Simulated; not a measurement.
# NH on Ru (Ruthenium) (111), part 4 of 4

Aim: for Ru (Ruthenium), cut and relax a (111) slab, then find where and how strongly NH adsorbs.

DFT PBE, scalar-relativistic, plane waves, PAW. The steps go on from the part before.

### 6 Start: NH, bridge (Ru-Ru)

Input file input.yaml:

```yaml
crystal:
  lattice:
    - [4.711221656, 0.0, 0.0]
    - [-2.355610828, 4.5068683396, 0.0]
    - [0.0, 0.0, 26.4830609425]
  atoms:
    - { symbol: Ru, position: [0.2347530605, 0.1361727876, 0.3209598777] }
    - { symbol: Ru, position: [0.1286542847, 0.5906419027, 0.3454399065] }
    - { symbol: Ru, position: [0.6892221755, 0.0451110178, 0.3699199352] }
    - { symbol: Ru, position: [0.5831233997, 0.4995801328, 0.394399964] }
    - { symbol: Ru, position: [0.1436912906, 0.9540492479, 0.4188799928] }
    - { symbol: Ru, position: [0.037919804, 0.4075941635, 0.4422884072] }
    - { symbol: Ru, position: [0.5932794418, 0.8608371523, 0.4665733772] }
    - { symbol: Ru, position: [0.4962070298, 0.3190707558, 0.4926880322] }
    - { symbol: Ru, position: [0.0565144876, 0.7685475609, 0.5167585849] }
    - { symbol: Ru, position: [0.9457921048, 0.2222710717, 0.5376165144] }
    - { symbol: Ru, position: [0.5117703632, 0.682096046, 0.558522263] }
    - { symbol: "N", position: [0.4457921048, 0.2222710717, 0.5736262572] }
    - { symbol: H, position: [0.4104666626, 0.2336733506, 0.6113862428] }
basis:
  ecutwfc: 420
kpoints:
  mp_grid: { grid: [7, 7, 1] }
hamiltonian:
  xc: pbe
scf:
  occupations: { method: gaussian, width: 0.1 }
output:
  forces: true
  eigenvalues: true
  write_density: true
  write_potential: true
  elf: true
  volumetric_format: npy
relax:
  adjacent_minimum: "off"
  f_tol: 0.03
  max_steps: 70
  constraints: [{ sites: [0, 1, 2, 3, 4] }]
efield:
  axis: 3
  dipole_correction: true
```

Started as:

```sh
dft run input.yaml --threads 4 --pin off --max-ram 10240MiB --backend cpu --events-out ev --progress --plain --runs-dir out
```

Standard output:

```text
[... 139 lines left out ...]
SCF 12 converged in 5 iterations: F = -65057.185065 eV  dr2 = 1.05e-8
relax step  12: F+E_penalty+E_count = -65057.18506455 eV  Δ(F+E_penalty+E_count) = -1.280e-4 eV  max|allowed force component| = 6.253e-3 eV/Å  Δτ_max = 0.0040 Å  (5 SCF iters, accepted)
WARN: The input density's exchange-correlation potential varies sharply where the density is thin. Do not read a vacuum level from v_tot or v_xc, or from such a field of the output density. On a cell that repeats whose density bears no net charge and no dipole along the vacuum's axis use v_es (v_loc + v_h of the components); under efield.dipole_correction with no amplitude use v_es + v_field, which holds any external_charges[].barrier, or the levels of the report's work_function block, which leave it out; under a non-zero efield.amplitude the vacuum is tilted and has no level; on a cell that repeats and bears such a dipole with no correction it is tilted too, and efield.dipole_correction with no amplitude gives each side of its ramp a level where efield: is served; in a cell that repeats whose density bears a net charge (total_charge, or a fill off its count) it is curved and has none; of a slab under crystal.periodic whose density bears no net charge use v_es, which has a level on each side, short of where the two are joined; of another it falls or rises all the way out and has none; of a slab beside external_charges read slab_vacuum_level instead, which it has where they leave it neutral. The grid or the basis barely resolves most such structure, and the values can differ between equally converged runs; as a rule a tighter scf.convergence.dr2_threshold does not remove it. Where the density itself ripples (under the LDA too) a higher basis.ecutwfc lessens it. The files hold the spikes' plane waves up to the density's cutoff. Files: v_tot and the like, and their columns of v_z.tsv (output.write_potential); v_xc and the like, and their columns of v_comp_z.tsv (output.write_potential_components); where files of the output density stand in their place, no point of their own thin density is over the threshold below, and this is of outcome.potential() and, of a run that writes arrays (npy), the arrays of these names. Measured: with its Gaussian average of σ = 0.25 Å subtracted twice, the exchange-correlation potential is over 0.1 eV at 21 of the grid points where the equally averaged density (valence and model cores) is under 1e-3 e/Å³, and 0.120 eV at the most among them, at an averaged density of 9.5e-8 e/Å³. See output.write_potential in the manual, Limitations
SCF converged after 5 iterations
Free energy (F): -65057.185065 eV
Harris-Foulkes:  -65057.185064 eV  (|F-HF|=7.22e-8)
Internal energy: -65057.113218 eV  (E = F + TS)
E sigma→0 (E₀):  -65057.149141 eV
Entropy (-TS):   -0.071846 eV (-5.527 meV/atom)
Fermi energy:    3.443366 eV
Dipole field:    D = 0.011431 V/Å  (p = 0.035523 e·Å, saw-weighted, corrected)
Work function:   Φ+ = 3.9994 eV   Φ− = 4.3022 eV
Levels:          The Fermi level and band energies are counted from a zero that moves with the ramp; work functions are not
--- Per-component energies (eV) ---
  E_band       = -4119.228458
  E_kinetic    = 5790.321645
  E_local      = -342046.210291  (includes V_loc(G=0)·N_el)
  E_nonlocal   = 3830.984829
  E_hartree    = 166735.574243
  E_xc         = -2153.269917
  E_vxc        = -2703.072604  (∫ρ·V_xc dr)
  E_paw        = -38199.219796  (= ΣΔE_a)
  E_vpaw       = -2463.488768  (= ΣTr[D̂ρ^β])
  E_aug_tail   = -0.003221  (compensation charges beyond the density's cutoff)
  E_efield     = 0.000203  (sawtooth field / dipole correction)
  E_vefield    = 1.080325  (∫n·V_field dr)
  E_ewald      = 140984.709087
  E_smearing   = -0.071846  (= −TS)
  E_closure    = 0.000000  (closes the sum)
  Σ components = -65057.185065   (vs F -65057.185065, Δ=0.00e0)
--- Forces (eV/Å), atoms counted from 1 ---
  atom   1  Ru     0.18220413    -0.01378714     1.70315397
  atom   2  Ru    -0.09664323    -0.01779859     0.49376892
  atom   3  Ru     0.04613580     0.27632178    -0.78007558
  atom   4  Ru     0.14614988    -0.36599901    -0.88982913
  atom   5  Ru    -0.27802421     0.12150544    -0.52967913
  atom   6  Ru     0.00209975     0.00124864    -0.00220479
  atom   7  Ru     0.00047751     0.00128983    -0.00070318
  atom   8  Ru    -0.00049399    -0.00504663    -0.00102536
  atom   9  Ru     0.00234023     0.00131721    -0.00190097
  atom  10  Ru     0.00018081     0.00015102     0.00043181
  atom  11  Ru    -0.00526777     0.00072843     0.00625272
  atom  12  N      0.00093075     0.00316169    -0.00051529
  atom  13  H     -0.00008042    -0.00310765     0.00233742
  max |Σ_I F_I| component: 1.50e-5 eV/Å
--- Band table (eV; the first three rows and the last of 25) ---
  k-point 0: bands = ["-69.8511", "-69.6886", "-69.5894", "-69.5817", "-69.5214", "-69.4324", "-69.3594", "-69.2973", "-69.2490", "-69.1456", "-68.8366", "-40.2216", "-40.1324", "-40.0757", "-39.9748", "-39.9467", "-39.9008", "-39.8274", "-39.7941", "-39.7456", "-39.6963", "-39.5369", "-39.5251", "-39.4914", "-39.4742", "-39.4485", "-39.3964", "-39.3901", "-39.3258", "-39.2809", "-39.2747", "-39.2359", "-39.2173", "-39.2010", "-39.1570", "-39.1420", "-39.1041", "-39.0747", "-39.0550", "-38.9579", "-38.9491", "-38.8557", "-38.7484", "-38.7071", "-12.8957", "-4.5005", "-3.6406", "-2.4304", "-2.3421", "-2.1730", "-1.9371", "-1.6883", "-1.5457", "-1.3167", "-1.2528", "-1.1352", "-1.0509", "-0.9710", "-0.8482", "-0.7182", "-0.5335", "-0.4268", "-0.3472", "0.0760", "0.2695", "0.4928", "0.5442", "0.5895", "0.7962", "0.9131", "0.9478", "1.0718", "1.2330", "1.2854", "1.3699", "1.4270", "1.4645", "1.5838", "1.7505", "1.8489", "1.8985", "2.0458", "2.1482", "2.3019", "2.4886", "2.5169", "2.5894", "2.7918", "2.9207", "3.0272", "3.1104", "3.2643", "3.5972", "3.6579", "3.8161", "4.0384", "4.1122", "4.2522", "4.4128", "4.4666", "4.5116", "4.6464", "4.6854", "4.8346", "4.8903", "5.1249", "6.1404", "6.5742", "7.1663", "7.7210"]
[... 3 lines left out ...]
--- Relaxed structure (12 steps of the walk, 12 accepted, 0 SCFs on fresh bases) ---
  F+E_penalty+E_count = -65057.18506455 eV   max|allowed force component| = 6.253e-3 eV/Å
  atoms:
    - { symbol: Ru, position: [0.2347530605, 0.1361727876, 0.3209598777] }
    - { symbol: Ru, position: [0.1286542847, 0.5906419027, 0.3454399065] }
    - { symbol: Ru, position: [0.6892221755, 0.0451110178, 0.3699199352] }
    - { symbol: Ru, position: [0.5831233997, 0.4995801328, 0.394399964] }
    - { symbol: Ru, position: [0.14369129059999997, 0.9540492479, 0.41887999280000004] }
    - { symbol: Ru, position: [0.03834011285434019, 0.40784685362959067, 0.441762033892883] }
    - { symbol: Ru, position: [0.5950125020689923, 0.8612210764102587, 0.4663408811911516] }
    - { symbol: Ru, position: [0.49017869639845757, 0.31758928604617737, 0.4936183279901057] }
    - { symbol: Ru, position: [0.056266707008471306, 0.7811344415850067, 0.5153426158726416] }
    - { symbol: Ru, position: [0.9328692740527135, 0.23143693225328318, 0.5385857448438168] }
    - { symbol: Ru, position: [0.5210557349517017, 0.6905169756741569, 0.5587952564483378] }
    - { symbol: N, position: [0.6021576884528623, 0.33888587493360595, 0.5711170415108541] }
    - { symbol: H, position: [0.4435783701709995, 0.18313395272822083, 0.595971686624655] }
```

Run time: 6.4 min. Hardware: 4 threads of Intel Xeon Platinum 8488C (Sapphire Rapids), shared host; peak memory 2.2 GiB.

Over 12 steps the energy fell by 0.912 eV, and no atom moved more than 0.70 Å.

From the log: work function 4.00 eV (top face), 4.30 eV (bottom face); dipole along +c 0.036 e·Å per cell.

Density in a lattice plane of the grid's cell (edges 5.09 and 26.48 Å, at 0.583 of the third edge), which holds Ru and N.

Values in e/Å³, 12 rows by 6 columns:
```
0.00 0.00 0.00 0.00 0.00 0.00
0.00 0.00 0.00 0.00 0.00 0.00
0.00 0.00 0.00 0.00 0.00 0.00
0.00 0.00 0.00 0.00 0.00 0.00
0.11 0.56 3.10 0.63 2.58 1.07
0.43 0.62 7.12 1.46 0.39 1.27
0.37 0.22 0.64 4.97 0.70 0.35
0.52 0.26 0.18 0.13 0.10 0.19
0.00 0.01 0.01 0.00 0.00 0.00
0.00 0.00 0.00 0.00 0.00 0.00
0.00 0.00 0.00 0.00 0.00 0.00
0.00 0.00 0.00 0.00 0.00 0.00
```
Columns run along the first of these edges and rows up along the second, over one cell in 6 and 12 even steps from the bottom left corner. Atoms in the plane (fractional): Ru at (0.50, 0.39), Ru at (0.86, 0.47), N at (0.34, 0.57).

ELF in the same plane.

Values, 12 rows by 6 columns:
```
0.00 0.00 0.00 0.00 0.00 0.00
0.00 0.00 0.00 0.00 0.00 0.00
0.00 0.00 0.00 0.00 0.00 0.00
0.00 0.00 0.00 0.01 0.01 0.01
0.13 0.60 0.49 0.60 0.56 0.39
0.21 0.27 0.65 0.39 0.28 0.36
0.30 0.24 0.24 0.64 0.29 0.27
0.25 0.27 0.27 0.25 0.24 0.21
0.04 0.04 0.03 0.02 0.02 0.02
0.00 0.00 0.00 0.00 0.00 0.00
0.00 0.00 0.00 0.00 0.00 0.00
0.00 0.00 0.00 0.00 0.00 0.00
```
Columns run along the first of these edges and rows up along the second, over one cell in 6 and 12 even steps from the bottom left corner. Atoms in the plane (fractional): Ru at (0.50, 0.39), Ru at (0.86, 0.47), N at (0.34, 0.57).

Both are smooth fields of the valence electrons: close to the nuclei they are not physical.

Outside the cores ELF peaks at 1.00 at H; 0.86 beside N, off the lines to its neighbours, 0.7 Å from N.

### 7 NH: energies by site

The adsorption energy counts from the clean slab and the free NH (-396.172 eV, from a separate run in a box, with its spin free); negative means bound. Places are fractions of a and b; there is one adsorbate per 21.2 Å². Heights count from the highest slab atom, and bonded means within 1.25 times the sum of covalent radii.

```tsv
start	ends at	E_ads (eV)	height (Å)	shortest contact (Å)	Δφ, top (eV)	Δ dipole (e·Å)	in one piece
top (Ru) at (0.51, 0.68)	(0.62, 0.75), 1 bonded	-4.22	1.67	N–Ru 1.74	+0.03	+0.005	yes
hollow (nearest Ru) at (0.47, 0.04)	(0.83, 0.99), 2 bonded	-5.01	1.10	N–Ru 1.92	-0.46	+0.055	yes
bridge (Ru-Ru) at (0.45, 0.22)	(0.60, 0.34), 3 bonded	-4.39	0.33	N–Ru 2.02	-0.41	+0.046	yes
```

### 8 Results

This closing draws on all 4 parts.

```
                   quantity                                                                      value
  clean slab: work function                                  4.41 eV (top face), 4.32 eV (bottom face)
clean slab: dipole along +c                                                        -0.010 e·Å per cell
             NH: lowest end  E_ads -5.01 eV, from the hollow (nearest Ru) start, 2 bonded, 1.10 Å high
```

What this shows: NH binds with 5.01 eV at best, a strong chemical bond; the ends span 0.79 eV. On the way to the lowest end the anchoring atom slid 1.8 Å from where it was put. It lowers the work function by 0.46 eV, as a dipole layer with its positive end outwards does.
